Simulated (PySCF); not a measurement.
# InC (quartet) at other levels of theory

Starting from one script, swap the method and compare what comes out for InC (quartet).

Method: method and basis as typed in the scripts; program: PySCF 2.14.0.

1 further run of the same task is left out (for a known fault of the program).

## 1. The system as given

InC (quartet): 2 atoms, charge 0, spin multiplicity 4.

Bond lengths: In1–C2 1.890 Å.

## 2. The run that the others are compared with

File input.py:

```python
from pyscf import gto, scf, mp

mol = gto.M(
    atom='In 0 0 0; C 0 0 1.89',
    basis='sto-3g',
    charge=0,
    spin=3,
    verbose=4,
)
mf = scf.UHF(mol)
mf.kernel()
mp.MP2(mf, frozen=19).kernel()
mf.dip_moment()
print('orbital energies (hartree):', [e[max(0, n-3):n+3].round(4) for e, n in zip(mf.mo_energy, mol.nelec)])
```

Started as:

```console
OMP_NUM_THREADS=1 python input.py
```

What it wrote:

```text
PySCF version 2.14.0

[INPUT] verbose = 4
[INPUT] num. atoms = 2
[INPUT] num. electrons = 55
[INPUT] charge = 0
[INPUT] spin (= nelec alpha-beta = 2S) = 3
[INPUT] symmetry False subgroup None
[INPUT] Mole.unit = angstrom
[INPUT] Symbol           X                Y                Z      unit          X                Y                Z       unit  Magmom
[INPUT]  1 In     0.000000000000   0.000000000000   0.000000000000 AA    0.000000000000   0.000000000000   0.000000000000 Bohr   0.0
[INPUT]  2 C      0.000000000000   0.000000000000   1.890000000000 AA    0.000000000000   0.000000000000   3.571582375428 Bohr   0.0

nuclear repulsion = 82.316455032
number of shells = 14
number of NR pGTOs = 96
number of NR cGTOs = 32
basis = sto-3g
ecp = {}

******** <class 'pyscf.scf.uhf.UHF'> ********
method = UHF
initial guess = minao
damping factor = 0
level_shift factor = 0
DIIS = <class 'pyscf.scf.diis.CDIIS'>
diis_start_cycle = 1
diis_space = 8
diis_damp = 0
SCF conv_tol = 1e-09
SCF conv_tol_grad = None
SCF max_cycles = 50
direct_scf = True
direct_scf_tol = 1e-13
number electrons alpha = 29  beta = 26
Set gradient conv threshold to 3.16228e-05
init E= -5704.64530095039
[... the frontier-level lines of each cycle are left out ...]

cycle= 1 E= -5719.94601339734  delta_E= -15.3  |g|= 0.355  |ddm|= 1.69
cycle= 2 E= -5720.03770117971  delta_E= -0.0917  |g|= 0.203  |ddm|= 0.998
cycle= 3 E= -5720.08583134864  delta_E= -0.0481  |g|= 0.0568  |ddm|= 0.457
cycle= 4 E= -5720.1005446683  delta_E= -0.0147  |g|= 0.0398  |ddm|= 0.269
cycle= 5 E= -5720.11105728993  delta_E= -0.0105  |g|= 0.0205  |ddm|= 0.315
cycle= 6 E= -5720.11297464844  delta_E= -0.00192  |g|= 0.00966  |ddm|= 0.135
cycle= 7 E= -5720.11339308275  delta_E= -0.000418  |g|= 0.00393  |ddm|= 0.122
cycle= 8 E= -5720.1134471473  delta_E= -5.41e-05  |g|= 0.000602  |ddm|= 0.0332
cycle= 9 E= -5720.11344871871  delta_E= -1.57e-06  |g|= 0.000107  |ddm|= 0.00574
cycle= 10 E= -5720.11344875253  delta_E= -3.38e-08  |g|= 1.67e-05  |ddm|= 0.000874
cycle= 11 E= -5720.11344875334  delta_E= -8.14e-10  |g|= 4.21e-06  |ddm|= 9.08e-05
Extra cycle  E= -5720.11344875338  delta_E= -3.27e-11  |g|= 2.02e-06  |ddm|= 1.17e-05
converged SCF energy = -5720.11344875338  <S^2> = 3.7575199  2S+1 = 4.0037582

******** <class 'pyscf.mp.ump2.UMP2'> ********
nocc = (np.int64(10), np.int64(7)), nmo = (13, 13)
frozen orbitals 19
E(UMP2) = -5720.14786120784  E_corr = -0.0344124544638955
E(SCS-UMP2) = -5720.14948207624  E_corr = -0.03603332285874
E_corr(same-spin) = -0.00607110288223222
E_corr(oppo-spin) = -0.0283413515816633
Dipole moment(X, Y, Z, Debye):  0.00000,  0.00000,  0.13080
orbital energies (hartree): [array([-0.287 , -0.287 , -0.1488,  0.2532,  0.2532,  0.5679]), array([-0.5009, -0.4118, -0.149 ,  0.2049,  0.2049,  0.3281])]
```

Wall time 1.1 s (1 thread of Arm Neoverse V1, shared host); peak memory 0.11 GiB.

Base result: E(SCF) = -5720.113449 Eh, 11 cycles, E(MP2) − E(SCF) = -0.03441 Eh, ⟨S²⟩ = 3.758, μ = 0.13 D (of the SCF density).

No relativity is included for the heavy element. The bond length is a typed value, not an optimised one. The quartet is typed in the script; nothing here shows that it is the ground state.

## 3. Gradient

Run 1 changes step after the SCF: mp2 → gradient.

Edit input.py of step 2 so:

```diff
@@ -1,2 +1,2 @@
-from pyscf import gto, scf, mp
+from pyscf import gto, scf
 
@@ -11,3 +11,3 @@
 mf.kernel()
-mp.MP2(mf, frozen=19).kernel()
+mf.nuc_grad_method().kernel()
 mf.dip_moment()
```

Started as:

```console
OMP_NUM_THREADS=1 python input.py
```

What it wrote:

```text
[... 36 set-up lines left out, the same as in an earlier log ...]
init E= -5704.64530095039
[... the frontier-level lines of each cycle are left out ...]

cycle= 1 E= -5719.94601339734  delta_E= -15.3  |g|= 0.355  |ddm|= 1.69
cycle= 2 E= -5720.03770117971  delta_E= -0.0917  |g|= 0.203  |ddm|= 0.998
cycle= 3 E= -5720.08583134864  delta_E= -0.0481  |g|= 0.0568  |ddm|= 0.457
cycle= 4 E= -5720.1005446683  delta_E= -0.0147  |g|= 0.0398  |ddm|= 0.269
cycle= 5 E= -5720.11105728993  delta_E= -0.0105  |g|= 0.0205  |ddm|= 0.315
cycle= 6 E= -5720.11297464844  delta_E= -0.00192  |g|= 0.00966  |ddm|= 0.135
cycle= 7 E= -5720.11339308275  delta_E= -0.000418  |g|= 0.00393  |ddm|= 0.122
cycle= 8 E= -5720.1134471473  delta_E= -5.41e-05  |g|= 0.000602  |ddm|= 0.0332
cycle= 9 E= -5720.11344871871  delta_E= -1.57e-06  |g|= 0.000107  |ddm|= 0.00574
cycle= 10 E= -5720.11344875253  delta_E= -3.38e-08  |g|= 1.67e-05  |ddm|= 0.000874
cycle= 11 E= -5720.11344875334  delta_E= -8.14e-10  |g|= 4.21e-06  |ddm|= 9.08e-05
Extra cycle  E= -5720.11344875338  delta_E= -3.27e-11  |g|= 2.02e-06  |ddm|= 1.17e-05
converged SCF energy = -5720.11344875338  <S^2> = 3.7575199  2S+1 = 4.0037582

******** <class 'pyscf.grad.uhf.Gradients'> for <class 'pyscf.scf.uhf.UHF'> ********
unit = Eh/Bohr
--------------- UHF gradients ---------------
         x                y                z
0 In     0.0000000000    -0.0000000000     0.0052102003
1 C    -0.0000000000     0.0000000000    -0.0052102003
----------------------------------------------
Dipole moment(X, Y, Z, Debye):  0.00000,  0.00000,  0.13080
orbital energies (hartree): [array([-0.287 , -0.287 , -0.1488,  0.2532,  0.2532,  0.5679]), array([-0.5009, -0.4118, -0.149 ,  0.2049,  0.2049,  0.3281])]
```

Wall time 1.7 s (1 thread of Arm Neoverse V1, shared host).

Outcome: E(SCF) = -5720.113449 Eh (no change), 11 cycles, ⟨S²⟩ = 3.758, μ = 0.13 D, gradient on the second atom -0.0052 Eh/bohr.

## 4. O3lyp (UKS)

Run 2 changes functional: none (Hartree–Fock) → o3lyp; SCF type: UHF → UKS; step after the SCF: mp2 → analyze.

File input.py:

```python
from pyscf import gto, dft

mol = gto.M(
    atom='In 0 0 0; C 0 0 1.89',
    basis='sto-3g',
    charge=0,
    spin=3,
    verbose=4,
)
mf = dft.UKS(mol, xc='o3lyp')
mf.kernel()
mf.analyze()
print('orbital energies (hartree):', [e[max(0, n-3):n+3].round(4) for e, n in zip(mf.mo_energy, mol.nelec)])
```

Started as:

```console
OMP_NUM_THREADS=1 python input.py
```

What it wrote:

```text
[... 20 set-up lines left out, the same as in an earlier log ...]
******** <class 'pyscf.dft.uks.UKS'> ********
method = UKS
[... 13 set-up lines left out, the same as in an earlier log ...]
XC library pyscf.dft.libxc version 7.0.0
    S. Lehtola, C. Steigemann, M. J.T. Oliveira, and M. A.L. Marques.,  SoftwareX 7, 1–5 (2018)
XC functionals = o3lyp
    W.-M. Hoe, A. J. Cohen, and N. C. Handy.,  Chem. Phys. Lett. 341, 319–328 (2001)
    A. J. Cohen and N. C. Handy.,  Mol. Phys. 99, 607 (2001)
radial grids:
    Treutler-Ahlrichs [JCP 102, 346 (1995); DOI:10.1063/1.469408] (M4) radial grids
[... 1 set-up line left out, the same as in an earlier log ...]
becke partition: Becke, JCP 88, 2547 (1988); DOI:10.1063/1.454033
pruning grids: <function nwchem_prune>
grids dens level: 3
symmetrized grids: False
atomic radii adjust function: <function treutler_atomic_radii_adjust>
small_rho_cutoff = 0
[... 1 set-up line left out, the same as in an earlier log ...]
tot grids = 35992
init E= -5709.07044648034
[... the frontier-level lines of each cycle are left out ...]

cycle= 1 E= -5723.64575379989  delta_E= -14.6  |g|= 0.363  |ddm|= 1.71

cycle= 2 E= -5720.93017485443  delta_E= 2.72  |g|= 1.89  |ddm|= 2.66
cycle= 3 E= -5723.75352594962  delta_E= -2.82  |g|= 0.149  |ddm|= 2.09
cycle= 4 E= -5723.77434472379  delta_E= -0.0208  |g|= 0.0561  |ddm|= 0.441
cycle= 5 E= -5723.77793558018  delta_E= -0.00359  |g|= 0.00734  |ddm|= 0.138
cycle= 6 E= -5723.77806418852  delta_E= -0.000129  |g|= 0.00107  |ddm|= 0.0393
cycle= 7 E= -5723.77807062531  delta_E= -6.44e-06  |g|= 0.000778  |ddm|= 0.013
cycle= 8 E= -5723.77807123101  delta_E= -6.06e-07  |g|= 0.000129  |ddm|= 0.0014
cycle= 9 E= -5723.77807124811  delta_E= -1.71e-08  |g|= 3.21e-06  |ddm|= 0.000288
cycle= 10 E= -5723.77807124812  delta_E= -1.55e-11  |g|= 5.55e-07  |ddm|= 9.16e-06
Extra cycle  E= -5723.77807124812  delta_E= 5.46e-12  |g|= 1.4e-06  |ddm|= 3.74e-06
converged SCF energy = -5723.77807124812  <S^2> = 3.7562382  2S+1 = 4.0031179
**** SCF Summaries ****
Total Energy =                       -5723.778071248116248
Nuclear Repulsion Energy =              82.316455032000022
One-electron Energy =                -8083.333081664059137
Two-electron Energy =                 2277.238555383942639
Two-electron Coulomb Energy =         2440.729486475362592
DFT Exchange-Correlation Energy =     -163.490931091420066
**** MO energy ****
                             alpha | beta                alpha | beta
MO #1   energy= -975.457988888013  | -975.457558159493  occ= 1 | 1
MO #2   energy= -141.492533854531  | -141.491660431303  occ= 1 | 1
MO #3   energy= -134.431369990811  | -134.430160346962  occ= 1 | 1
MO #4   energy= -134.429044470909  | -134.428265078867  occ= 1 | 1
MO #5   energy= -134.429044470909  | -134.428265078867  occ= 1 | 1
MO #6   energy= -25.6459873184463  | -25.6449460879225  occ= 1 | 1
MO #7   energy= -23.0355833962294  | -23.0340461244608  occ= 1 | 1
MO #8   energy= -23.0315445087574  | -23.0305286506716  occ= 1 | 1
MO #9   energy= -23.0315445087574  | -23.0305286506716  occ= 1 | 1
MO #10  energy= -15.4462902066435  | -15.4448412500331  occ= 1 | 1
MO #11  energy= -15.4445910063883  | -15.4431150468594  occ= 1 | 1
MO #12  energy= -15.4445910063883  | -15.4431150468594  occ= 1 | 1
MO #13  energy= -15.4425672240527  | -15.4416587098867  occ= 1 | 1
MO #14  energy= -15.4425668876072  | -15.441658374598   occ= 1 | 1
MO #15  energy= -9.71808768786375  | -9.69935737787688  occ= 1 | 1
MO #16  energy= -3.49955043677073  | -3.49579099773965  occ= 1 | 1
MO #17  energy= -2.45690480326382  | -2.45128751415973  occ= 1 | 1
MO #18  energy= -2.45202058994678  | -2.44864529773968  occ= 1 | 1
MO #19  energy= -2.45202058994675  | -2.44864529773966  occ= 1 | 1
MO #20  energy= -0.511429009158437 | -0.406159073035297 occ= 1 | 1
MO #21  energy= -0.264066177689953 | -0.23590553845051  occ= 1 | 1
MO #22  energy= -0.246664310201149 | -0.235443295718631 occ= 1 | 1
MO #23  energy= -0.246664310201142 | -0.235443295718621 occ= 1 | 1
MO #24  energy= -0.232675013963108 | -0.230073644749408 occ= 1 | 1
MO #25  energy= -0.232674435285567 | -0.230073441344032 occ= 1 | 1
MO #26  energy= -0.173891833519573 | -0.0981439464394859 occ= 1 | 1
MO #27  energy= -0.108639787278017 | 0.0170242349833828 occ= 1 | 0
MO #28  energy= -0.108639787278007 | 0.0170242349833898 occ= 1 | 0
MO #29  energy= -0.0582341676281398 | 0.0622243236438771 occ= 1 | 0
MO #30  energy= 0.097905323138895  | 0.180521107668657  occ= 0 | 0
MO #31  energy= 0.0979053231389078 | 0.18052110766867   occ= 0 | 0
MO #32  energy= 0.353474699019759  | 0.421434173824793  occ= 0 | 0

To work with the spin densities directly, `use mulliken_meta_spin()` only printing them here.

 ** Mulliken spin pop alpha/beta on meta-lowdin orthogonal AOs **
 ** Mulliken Spin Density (per AO)  **
spin_pop of  0 In 1s        0.00000
spin_pop of  0 In 2s       -0.00000
spin_pop of  0 In 3s       -0.00000
spin_pop of  0 In 4s        0.00003
spin_pop of  0 In 5s        0.01838
spin_pop of  0 In 2px       0.00000
spin_pop of  0 In 2py       0.00000
spin_pop of  0 In 2pz       0.00000
spin_pop of  0 In 3px       0.00000
spin_pop of  0 In 3py       0.00000
spin_pop of  0 In 3pz       0.00001
spin_pop of  0 In 4px       0.00036
spin_pop of  0 In 4py       0.00036
spin_pop of  0 In 4pz       0.00058
spin_pop of  0 In 5px       0.25794
spin_pop of  0 In 5py       0.25794
spin_pop of  0 In 5pz       0.27879
spin_pop of  0 In 3dxy     -0.00000
spin_pop of  0 In 3dyz      0.00001
spin_pop of  0 In 3dz^2     0.00001
spin_pop of  0 In 3dxz      0.00001
spin_pop of  0 In 3dx2-y2    0.00000
spin_pop of  0 In 4dxy      0.00000
spin_pop of  0 In 4dyz      0.01680
spin_pop of  0 In 4dz^2     0.01392
spin_pop of  0 In 4dxz      0.01680
spin_pop of  0 In 4dx2-y2   -0.00000
spin_pop of  1 C 1s       -0.00001
spin_pop of  1 C 2s        0.08601
spin_pop of  1 C 2px       0.72489
spin_pop of  1 C 2py       0.72489
spin_pop of  1 C 2pz       0.60228
 ** Mulliken Spin Density (per atom)  **
spin density of  0 In =      0.86195
spin density of  1 C =      2.13805
 ** Mulliken pop alpha/beta on meta-lowdin orthogonal AOs **
 ** Mulliken pop       alpha | beta **
pop of  0 In 1s        1.00000 | 1.00000
pop of  0 In 2s        1.00000 | 1.00000
pop of  0 In 3s        0.99998 | 0.99999
pop of  0 In 4s        1.00000 | 0.99996
pop of  0 In 5s        0.90763 | 0.88924
pop of  0 In 2px       1.00000 | 1.00000
pop of  0 In 2py       1.00000 | 1.00000
pop of  0 In 2pz       1.00000 | 1.00000
pop of  0 In 3px       0.99999 | 0.99998
pop of  0 In 3py       0.99999 | 0.99998
pop of  0 In 3pz       0.99998 | 0.99997
pop of  0 In 4px       0.99923 | 0.99887
pop of  0 In 4py       0.99923 | 0.99887
pop of  0 In 4pz       0.99985 | 0.99927
pop of  0 In 5px       0.26083 | 0.00289
pop of  0 In 5py       0.26083 | 0.00289
pop of  0 In 5pz       0.51088 | 0.23209
pop of  0 In 3dxy      1.00000 | 1.00000
pop of  0 In 3dyz      1.00000 | 0.99998
pop of  0 In 3dz^2     0.99994 | 0.99993
pop of  0 In 3dxz      1.00000 | 0.99998
pop of  0 In 3dx2-y2    1.00000 | 1.00000
pop of  0 In 4dxy      1.00000 | 1.00000
pop of  0 In 4dyz      0.99278 | 0.97599
pop of  0 In 4dz^2     0.94286 | 0.92895
pop of  0 In 4dxz      0.99278 | 0.97599
pop of  0 In 4dx2-y2    1.00000 | 1.00000
pop of  1 C 1s        0.99992 | 0.99993
pop of  1 C 2s        0.87524 | 0.78923
pop of  1 C 2px       0.74718 | 0.02229
pop of  1 C 2py       0.74718 | 0.02229
pop of  1 C 2pz       0.76372 | 0.16144
In total            29.00000 | 26.00000
 ** Mulliken atomic charges   ( Nelec_alpha | Nelec_beta ) **
charge of  0In =      0.12841  (    24.86677     24.00482 )
charge of  1C =     -0.12841  (     4.13323      1.99518 )
Dipole moment(X, Y, Z, Debye):  0.00000,  0.00000, -0.64359
orbital energies (hartree): [array([-0.1086, -0.1086, -0.0582,  0.0979,  0.0979,  0.3535]), array([-0.2301, -0.2301, -0.0981,  0.017 ,  0.017 ,  0.0622])]
```

It took 2.8 s on 1 thread of Arm Neoverse V1, shared host; peak memory 0.16 GiB.

Outcome: E(SCF) = -5723.778071 Eh, 10 cycles, ⟨S²⟩ = 3.756, μ = 0.64 D (reversed against the base).

## 5. Stability test

Run 3 changes step after the SCF: mp2 → stability.

Edit input.py of step 2 so:

```diff
@@ -1,2 +1,2 @@
-from pyscf import gto, scf, mp
+from pyscf import gto, scf
 
@@ -11,3 +11,3 @@
 mf.kernel()
-mp.MP2(mf, frozen=19).kernel()
+mf.stability(internal=True, external=True)
 mf.dip_moment()
```

Started as:

```console
OMP_NUM_THREADS=1 python input.py
```

What it wrote:

```text
[... 36 set-up lines left out, the same as in an earlier log ...]
init E= -5704.64530095039
[... the frontier-level lines of each cycle are left out ...]

cycle= 1 E= -5719.94601339734  delta_E= -15.3  |g|= 0.355  |ddm|= 1.69
cycle= 2 E= -5720.03770117971  delta_E= -0.0917  |g|= 0.203  |ddm|= 0.998
cycle= 3 E= -5720.08583134864  delta_E= -0.0481  |g|= 0.0568  |ddm|= 0.457
cycle= 4 E= -5720.1005446683  delta_E= -0.0147  |g|= 0.0398  |ddm|= 0.269
cycle= 5 E= -5720.11105728993  delta_E= -0.0105  |g|= 0.0205  |ddm|= 0.315
cycle= 6 E= -5720.11297464844  delta_E= -0.00192  |g|= 0.00966  |ddm|= 0.135
cycle= 7 E= -5720.11339308275  delta_E= -0.000418  |g|= 0.00393  |ddm|= 0.122
cycle= 8 E= -5720.1134471473  delta_E= -5.41e-05  |g|= 0.000602  |ddm|= 0.0332
cycle= 9 E= -5720.11344871871  delta_E= -1.57e-06  |g|= 0.000107  |ddm|= 0.00574
cycle= 10 E= -5720.11344875253  delta_E= -3.38e-08  |g|= 1.67e-05  |ddm|= 0.000874
cycle= 11 E= -5720.11344875334  delta_E= -8.14e-10  |g|= 4.21e-06  |ddm|= 9.08e-05
Extra cycle  E= -5720.11344875338  delta_E= -3.27e-11  |g|= 2.02e-06  |ddm|= 1.17e-05
converged SCF energy = -5720.11344875338  <S^2> = 3.7575199  2S+1 = 4.0037582
uhf_internal: lowest eigs of H = [0.01946023 0.01946086 0.33254978]
<class 'pyscf.scf.uhf.UHF'> wavefunction is stable in the internal stability analysis
uhf_real2complex: lowest eigs of H = [0.09640573 0.09642399 0.13039989]
<class 'pyscf.scf.uhf.UHF'> wavefunction is stable in the real -> complex stability analysis
uhf_external: lowest eigs of H = [1.04029791e-05 8.84529861e-04 9.09637577e-04]
<class 'pyscf.scf.uhf.UHF'> wavefunction is stable in the UHF/UKS -> GHF/GKS stability analysis
Dipole moment(X, Y, Z, Debye):  0.00000,  0.00000,  0.13080
orbital energies (hartree): [array([-0.287 , -0.287 , -0.1488,  0.2532,  0.2532,  0.5679]), array([-0.5009, -0.4118, -0.149 ,  0.2049,  0.2049,  0.3281])]
```

Run time: 1.1 s. Hardware: 1 thread of Arm Neoverse V1, shared host.

Result: E(SCF) = -5720.113449 Eh (no change), 11 cycles, ⟨S²⟩ = 3.758, μ = 0.13 D, internal stable; real -> complex stable; UHF/UKS -> GHF/GKS stable.

(Continued in part 2 of 3.)
